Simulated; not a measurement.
# BFGaH₆NSi: a spread of methods and bases, part 2 of 2

Gaussian basis; the settings change from run to run. The steps go on from the part before.

## Step 7: PBEsol/def2-TZVPD

Set apart from the defaults: multiplicity 3.

File in.yaml:

```yaml
crystal:
  periodic: [false, false, false]
  atoms:
    - {symbol: N, position_ang: [-0.680094, 1.663557, 0.349493]}
    - {symbol: Si, position_ang: [0.145848, 0.333562, -0.377121]}
    - {symbol: Ga, position_ang: [1.428690, -0.861857, 1.281870]}
    - {symbol: B, position_ang: [-1.102334, -0.969976, -1.276639]}
    - {symbol: F, position_ang: [-2.417975, -0.888014, -1.143977]}
    - {symbol: H, position_ang: [-0.217807, 2.245991, 1.027737]}
    - {symbol: H, position_ang: [-1.365198, 2.186904, -0.171382]}
    - {symbol: H, position_ang: [1.158604, 0.682578, -1.437587]}
    - {symbol: H, position_ang: [1.686544, -0.228664, 2.702798]}
    - {symbol: H, position_ang: [2.053961, -2.273612, 0.980646]}
    - {symbol: H, position_ang: [-0.690219, -1.890470, -1.935839]}
basis:
  gaussian: {orbitals: def2-TZVPD}
magnetization: {spin_polarized: true, initial_magnetization: 2}
hamiltonian: {xc: {name: PBEsol}}
output: {forces: true}
```

Command:

```bash
$ dft run in.yaml --threads 4 --pin off --events-out ev --progress --plain --max-ram 10444MiB
```

Output (excerpt; [...] marks lines left out):

```text
Functional definition: PBEsol
  name "PBEsol"
  cite "Perdew et al., Phys. Rev. Lett. 100, 136406 (2008) doi:10.1103/PhysRevLett.100.136406"
  cite "Perdew, Burke & Ernzerhof, Phys. Rev. Lett. 77, 3865 (1996) doi:10.1103/PhysRevLett.77.3865"
  parent pbesol
[...]
1498 factors; their error is unknown
[...]
mean field -65147.97828129 eV, -2394.1440429517 hartree, gradient 1.2e-5 eV, S^2 2.004327; 6 other end points of the search recorded, 0 dependent functions left out
[...]
reference -65147.97835086 eV, -2394.1440455085 hartree; 37, 35 occupied and 228, 230 virtual orbitals, 1498 factors
Total energy: -65147.97835086 eV, -2394.1440455085 hartree
Atom 0 at    -0.680094     1.663557     0.349493 Å, force     0.409592    -0.581514    -0.093833 eV/Å
Atom 1 at     0.145848     0.333562    -0.377121 Å, force    -0.419776     0.353662    -0.613041 eV/Å
Atom 2 at     1.428690    -0.861857     1.281870 Å, force     0.622659    -0.696060     0.563148 eV/Å
Atom 3 at    -1.102334    -0.969976    -1.276639 Å, force     0.005648    -0.513736     0.407608 eV/Å
Atom 4 at    -2.417975    -0.888014    -1.143977 Å, force    -0.487784     0.228210     0.203111 eV/Å
Atom 5 at    -0.217807     2.245991     1.027737 Å, force     0.409747     0.444869     0.251663 eV/Å
Atom 6 at    -1.365198     2.186904    -0.171382 Å, force    -0.617878     0.130787    -0.164857 eV/Å
Atom 7 at     1.158604     0.682578    -1.437587 Å, force     0.450183     0.294255     0.099093 eV/Å
Atom 8 at     1.686544    -0.228664     2.702798 Å, force    -0.510695     0.330586    -0.021347 eV/Å
Atom 9 at     2.053961    -2.273612     0.980646 Å, force    -0.206740     0.058045    -0.453407 eV/Å
Atom 10 at    -0.690219    -1.890470    -1.935839 Å, force     0.345044    -0.049106    -0.178138 eV/Å
Dipole moment:    -0.022782     0.568917    -0.078081 e Å
```

It took 13 s on 4 threads of Intel Xeon Platinum 8488C, shared host; peak memory 0.68 GiB.

Largest force 1.091 eV/Å, dipole 2.76 D, ⟨S²⟩ 2.004.

## Step 8: r2SCAN50/pcseg-2

This run has atoms shaken by 0.03 Å.

File in.yaml:

```yaml
crystal:
  periodic: [false, false, false]
  atoms:
    - {symbol: N, position_ang: [-0.671304, 1.652923, 0.322457]}
    - {symbol: Si, position_ang: [0.212091, 0.398206, -0.343644]}
    - {symbol: Ga, position_ang: [1.432971, -0.881334, 1.343192]}
    - {symbol: B, position_ang: [-1.185469, -1.014165, -1.358223]}
    - {symbol: F, position_ang: [-2.429465, -0.879486, -1.131993]}
    - {symbol: H, position_ang: [-0.180687, 2.211395, 1.033962]}
    - {symbol: H, position_ang: [-1.370746, 2.142540, -0.184042]}
    - {symbol: H, position_ang: [1.158703, 0.669359, -1.426101]}
    - {symbol: H, position_ang: [1.706522, -0.221816, 2.670498]}
    - {symbol: H, position_ang: [2.068120, -2.264894, 0.969817]}
    - {symbol: H, position_ang: [-0.736651, -1.842137, -1.917486]}
basis:
  gaussian: {orbitals: pcseg-2}
hamiltonian: {xc: {name: r2SCAN50}}
output: {forces: true}
```

Launched as before.

Output (excerpt; [...] marks lines left out):

```text
Functional definition: r2SCAN50
  name "r2SCAN50"
  cite "Bursch, Neugebauer, Ehlert & Grimme, J. Chem. Phys. 156, 134105 (2022) doi:10.1063/5.0086040"
  cite "Furness, Kaplan, Ning, Perdew & Sun, J. Phys. Chem. Lett. 11, 8208 (2020) doi:10.1021/acs.jpclett.0c02405"
  cite "Furness, Kaplan, Ning, Perdew & Sun, J. Phys. Chem. Lett. 11, 9248 (2020) doi:10.1021/acs.jpclett.0c03077"
  parent r2scan
[...]
1592 factors; their error is unknown
[...]
mean field -65233.95770257 eV, -2397.3037284047 hartree, gradient 4.7e-5 eV, S^2 0.000000; 0 other end points of the search recorded, 0 dependent functions left out
[...]
reference -65233.95771417 eV, -2397.3037288312 hartree; 36, 36 occupied and 215, 215 virtual orbitals, 1592 factors
Total energy: -65233.95771417 eV, -2397.3037288312 hartree
Atom 0 at    -0.671304     1.652923     0.322457 Å, force     0.747962     1.385862     1.578263 eV/Å
Atom 1 at     0.212091     0.398206    -0.343644 Å, force    -1.088185    -2.899847    -1.065744 eV/Å
Atom 2 at     1.432971    -0.881334     1.343192 Å, force    -0.091461     0.048482    -1.233481 eV/Å
Atom 3 at    -1.185469    -1.014165    -1.358223 Å, force     2.176183     3.475389     2.762514 eV/Å
Atom 4 at    -2.429465    -0.879486    -1.131993 Å, force    -1.775261    -0.116409    -0.084849 eV/Å
Atom 5 at    -0.180687     2.211395     1.033962 Å, force    -1.054276    -0.420470    -1.006258 eV/Å
Atom 6 at    -1.370746     2.142540    -0.184042 Å, force    -0.042419     0.252464     0.081783 eV/Å
Atom 7 at     1.158703     0.669359    -1.426101 Å, force     0.444942     0.362329    -0.259081 eV/Å
Atom 8 at     1.706522    -0.221816     2.670498 Å, force     0.134926     0.199538     0.882477 eV/Å
Atom 9 at     2.068120    -2.264894     0.969817 Å, force    -0.134696     0.096100     0.134571 eV/Å
Atom 10 at    -0.736651    -1.842137    -1.917486 Å, force     0.682286    -2.383438    -1.790195 eV/Å
Dipole moment:     0.001101     0.233521     0.007161 e Å
```

Wall time 4.9 s (4 threads of Intel Xeon Platinum 8488C, shared host); peak memory 0.83 GiB.

Largest force 4.944 eV/Å, dipole 1.12 D.

## Step 9: B2GP-PLYP/cc-pVDZ

Options: atoms shaken by 0.08 Å, relativity set to none.

File in.yaml:

```yaml
crystal:
  periodic: [false, false, false]
  atoms:
    - {symbol: N, position_ang: [-0.741522, 1.762379, 0.355364]}
    - {symbol: Si, position_ang: [0.102768, 0.226509, -0.204158]}
    - {symbol: Ga, position_ang: [1.464705, -0.833462, 1.046241]}
    - {symbol: B, position_ang: [-1.161641, -0.942435, -1.224671]}
    - {symbol: F, position_ang: [-2.369965, -1.005147, -1.087804]}
    - {symbol: H, position_ang: [-0.153854, 2.245194, 1.062835]}
    - {symbol: H, position_ang: [-1.489324, 2.159107, -0.184491]}
    - {symbol: H, position_ang: [1.238290, 0.662854, -1.424851]}
    - {symbol: H, position_ang: [1.749565, -0.214349, 2.650024]}
    - {symbol: H, position_ang: [2.084995, -2.398827, 1.021470]}
    - {symbol: H, position_ang: [-0.775731, -1.661994, -1.882346]}
basis:
  gaussian: {orbitals: cc-pVDZ}
hamiltonian: {xc: {name: B2GP-PLYP}, pseudopotentials: {relativity: none}}
output: {forces: true}
```

Launched as before.

Output (excerpt; [...] marks lines left out):

```text
Functional definition: B2GP-PLYP
  name "B2GP-PLYP"
  cite "Karton, Tarnopolsky, Lamère, Schatz & Martin, J. Phys. Chem. A 112, 12868 (2008) doi:10.1021/jp801805p"
  cite "Becke, Phys. Rev. A 38, 3098 (1988) doi:10.1103/PhysRevA.38.3098"
  cite "Lee, Yang & Parr, Phys. Rev. B 37, 785 (1988) doi:10.1103/PhysRevB.37.785"
[...]
1159 factors; integrals over basis functions are off by at most 1.1e-3 eV
[...]
mean field -65201.66751792 eV, -2396.1170860060 hartree, gradient 8.8e-6 eV, S^2 0.000000; 0 other end points of the search recorded, 0 dependent functions left out
17 core orbitals not correlated: weight in the atoms' cores, before any rotation towards them, 1.000 or more for the frozen orbitals, at most 0.000 for the correlated occupied ones
reference -65201.66766038 eV, -2396.1170912414 hartree; 19, 19 occupied and 81, 81 virtual orbitals, 1159 factors
[...]
Atom 1 at     0.102768     0.226509    -0.204158 Å, force    -2.162110     4.660617    -4.039509 eV/Å
Atom 2 at     1.464705    -0.833462     1.046241 Å, force     2.808423    -2.668705     4.622006 eV/Å
Atom 3 at    -1.161641    -0.942435    -1.224671 Å, force     4.678979     2.964638     2.302538 eV/Å
Atom 4 at    -2.369965    -1.005147    -1.087804 Å, force    -7.421974     0.277697     1.140730 eV/Å
Atom 5 at    -0.153854     2.245194     1.062835 Å, force    -1.375212     0.386673    -0.993390 eV/Å
Atom 6 at    -1.489324     2.159107    -0.184491 Å, force     0.091191     0.676314     0.145557 eV/Å
Atom 7 at     1.238290     0.662854    -1.424851 Å, force    -1.247446    -0.727234     1.365502 eV/Å
Atom 8 at     1.749565    -0.214349     2.650024 Å, force    -0.059913    -0.374198    -1.468385 eV/Å
Atom 9 at     2.084995    -2.398827     1.021470 Å, force    -0.417652     1.294899    -0.385470 eV/Å
Atom 10 at    -0.775731    -1.661994    -1.882346 Å, force     2.635973    -3.795204    -3.725792 eV/Å
Dipole moment:    -0.156628     0.190135    -0.148666 e Å
```

Wall time 4.1 s (4 threads of Intel Xeon Platinum 8488C, shared host).

Largest force 7.514 eV/Å, dipole 1.38 D.

## Step 10: B97M-V/6-31G

This run has atoms shaken by 0.08 Å, the search for lower states set to light.

File in.yaml:

```yaml
crystal:
  periodic: [false, false, false]
  atoms:
    - {symbol: N, position_ang: [-0.678510, 1.606551, 0.294817]}
    - {symbol: Si, position_ang: [0.274126, 0.424199, -0.332530]}
    - {symbol: Ga, position_ang: [1.454246, -0.767176, 1.189709]}
    - {symbol: B, position_ang: [-1.115836, -0.985736, -1.261998]}
    - {symbol: F, position_ang: [-2.516826, -0.900588, -1.273056]}
    - {symbol: H, position_ang: [-0.182595, 2.293682, 1.075148]}
    - {symbol: H, position_ang: [-1.401519, 2.169420, -0.222040]}
    - {symbol: H, position_ang: [1.234072, 0.606244, -1.295880]}
    - {symbol: H, position_ang: [1.681035, -0.181174, 2.662472]}
    - {symbol: H, position_ang: [2.061627, -2.172401, 0.973453]}
    - {symbol: H, position_ang: [-0.681480, -1.807176, -1.826110]}
basis:
  gaussian: {orbitals: 6-31G}
hamiltonian: {xc: {name: B97M-V}}
scf: {lower_state_search: light}
```

Launched as before.

Output (excerpt; [...] marks lines left out):

```text
Functional definition: B97M-V
  name "B97M-V"
  cite "Mardirossian & Head-Gordon, J. Chem. Phys. 142, 074111 (2015) doi:10.1063/1.4907719"
  cite "Becke, J. Chem. Phys. 107, 8554 (1997) doi:10.1063/1.475007"
  cite "Vydrov & Van Voorhis, J. Chem. Phys. 133, 244103 (2010) doi:10.1063/1.3521275"
  # Of w^i u^j: cxij and so on, Table III.
[...]
  gx(w, u) = cx00 + cx01*u + cx02*u^2 + (cx10 + cx11*u)*w
  gss(w, u) = css00 + css02*u^2 + css10*w + (css32*w^3 + css42*w^4)*u^2
  gos(w, u) = cos00 + cos01*u + cos03*u^3 + cos10*w + cos32*w^3*u^2
[...]
      + integral(e_c_pw_mod_opposite_spin*gos(b97_w_opposite, b97_u_opposite)) + vv10(b, c)
916 factors; integrals over basis functions are off by at most 6.3e-4 eV
[...]
mean field -65211.03333498 eV, -2396.4612734347 hartree, gradient 5.2e-6 eV, S^2 0.000000; 0 other end points of the search recorded, 0 dependent functions left out
reference -65211.03341301 eV, -2396.4612763023 hartree; 36, 36 occupied and 45, 45 virtual orbitals, 916 factors
Total energy: -65211.03341301 eV, -2396.4612763023 hartree
```

It took 2.6 s on 4 threads of Intel Xeon Platinum 8488C, shared host.

## Step 11: The runs in one table

| level | charge | multiplicity | geometry | functions | energy (eV) | time |
| --- | --- | --- | --- | --- | --- | --- |
| r2SCAN/def2-TZVP | 0 | 1 | relaxed | 214 | -65236.648 | 2.4 s |
| B97M-V/aug-cc-pVDZ | 1 | 2 | relaxed | 186 | -65215.321 | 28 s |
| wPBEh/6-31G | 1 | 2 | shaken | 81 | -65199.625 | 4.1 s |
| CAM-B3LYP/aug-cc-pVDZ | 0 | 1 | relaxed | 186 | -65238.476 | 5.5 s |
| r2SCAN0/def2-mTZVPP | 0 | 1 | scaled | 160 | -65232.940 | 3.4 s |
| PBEsol/def2-TZVPD | 0 | 3 | relaxed | 265 | -65147.978 | 13 s |
| r2SCAN50/pcseg-2 | 0 | 1 | shaken | 251 | -65233.958 | 4.9 s |
| B2GP-PLYP/cc-pVDZ | 0 | 1 | shaken | 117 | -65208.775 | 4.1 s |
| B97M-V/6-31G | 0 | 1 | shaken | 81 | -65211.033 | 2.6 s |

## Step 12: What came out

What follows sums up all 2 parts.

| quantity | value |
| --- | --- |
| runs | 9 |
| quickest | r2SCAN/def2-TZVP, 2.4 s |
| slowest | B97M-V/aug-cc-pVDZ, 28 s |
| spread of total energies, same state and geometry | 1.8 eV |

What this shows: B97M-V/aug-cc-pVDZ took 11 times as long as r2SCAN/def2-TZVP. The jobs differ in tasks and options as well as level. The totals spread over 2 eV; they can't be compared across methods or bases. At the PBE0-D4/def2-TZVP geometry and in the same state, the sound runs without point charges leave forces up to 0.80 eV/Å (CAM-B3LYP/aug-cc-pVDZ), against 7.5 eV/Å where the atoms were moved.
